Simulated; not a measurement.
Runs of the program on CSe2. It takes space group Cmce (No. 64, orthorhombic). Conventional cell: a = 7.140 Å, b = 5.990 Å, c = 9.463 Å, α = 90.00°, β = 90.00°, γ = 90.00°. Se (site symmetry m) has 1 C at 1.71 Å as nearest neighbours. C (site symmetry 2/m) is surrounded by 2 Se at 1.71 Å. The cell comes from a database or a generator and needn't be the stable form of this composition.

| level | gap on the mesh (eV) | pressure (GPa) | relaxed volume (Å³/atom) | largest force (eV/Å) |
| --- | --- | --- | --- | --- |
| r2SCAN+rVV10 | 2.02 | 0.0 | (b) | - |
| r2SCAN+D4 | 2.16 | 0.0 | 29.31 | - |
| r2SCAN+D3(BJ)-ATM | 2.15 | 0.0 | 29.25 | 0.01 |
| r2SCAN | 2.41 | 0.0 | 31.45 | 0.01 |
| r2SCAN+D3(BJ) | (c) | 0.0 | (a) | 0.01 |

Alike in all rows: task relaxation of cell and atoms; potentials or basis built-in PAW; no spin polarisation; cell relaxed; k mesh 6 × 6 × 3; cutoff (eV) 500; smearing fermi-dirac 0.05 eV.

**Question.** Estimate the missing entries.

**Answer.** (a) 28.91; (b) 28.27; (c) 2.11.

Caveats: odd divisions of the mesh miss points on the zone boundary, where band edges often lie, so the gap on the mesh can be too wide; the plane-wave basis is chosen anew once the cell has moved, so the energies of steps on either side of that aren't comparable; the PAW data sets come from PBE, with cores solved anew for the run's functional, which leaves a small shift of forces and pressure; the volume moved by over 15 % (some runs); the dispersion damping was fitted for another functional or another form of the correction (some runs).

A k mesh can miss the band edges, and the runs leave out spin-orbit coupling on Se.

Cost: 5 timed runs behind this (inputs of 6 atoms) needed 2 to 3.3 min of wall time each (median 2.3 min), on 2 threads of Arm Neoverse V1. Of these: r2SCAN cell relaxation, 2 min; r2SCAN+D4 cell relaxation, 2.2 min; r2SCAN+D3(BJ) cell relaxation, 2.3 min. Launch command: `dft run input.yaml --threads 2 --pin off --max-ram 5632MiB --backend cpu --events-out ev --progress --plain --runs-dir out`. This isn't a like-for-like benchmark. The hosts were shared, and the program was a development build.
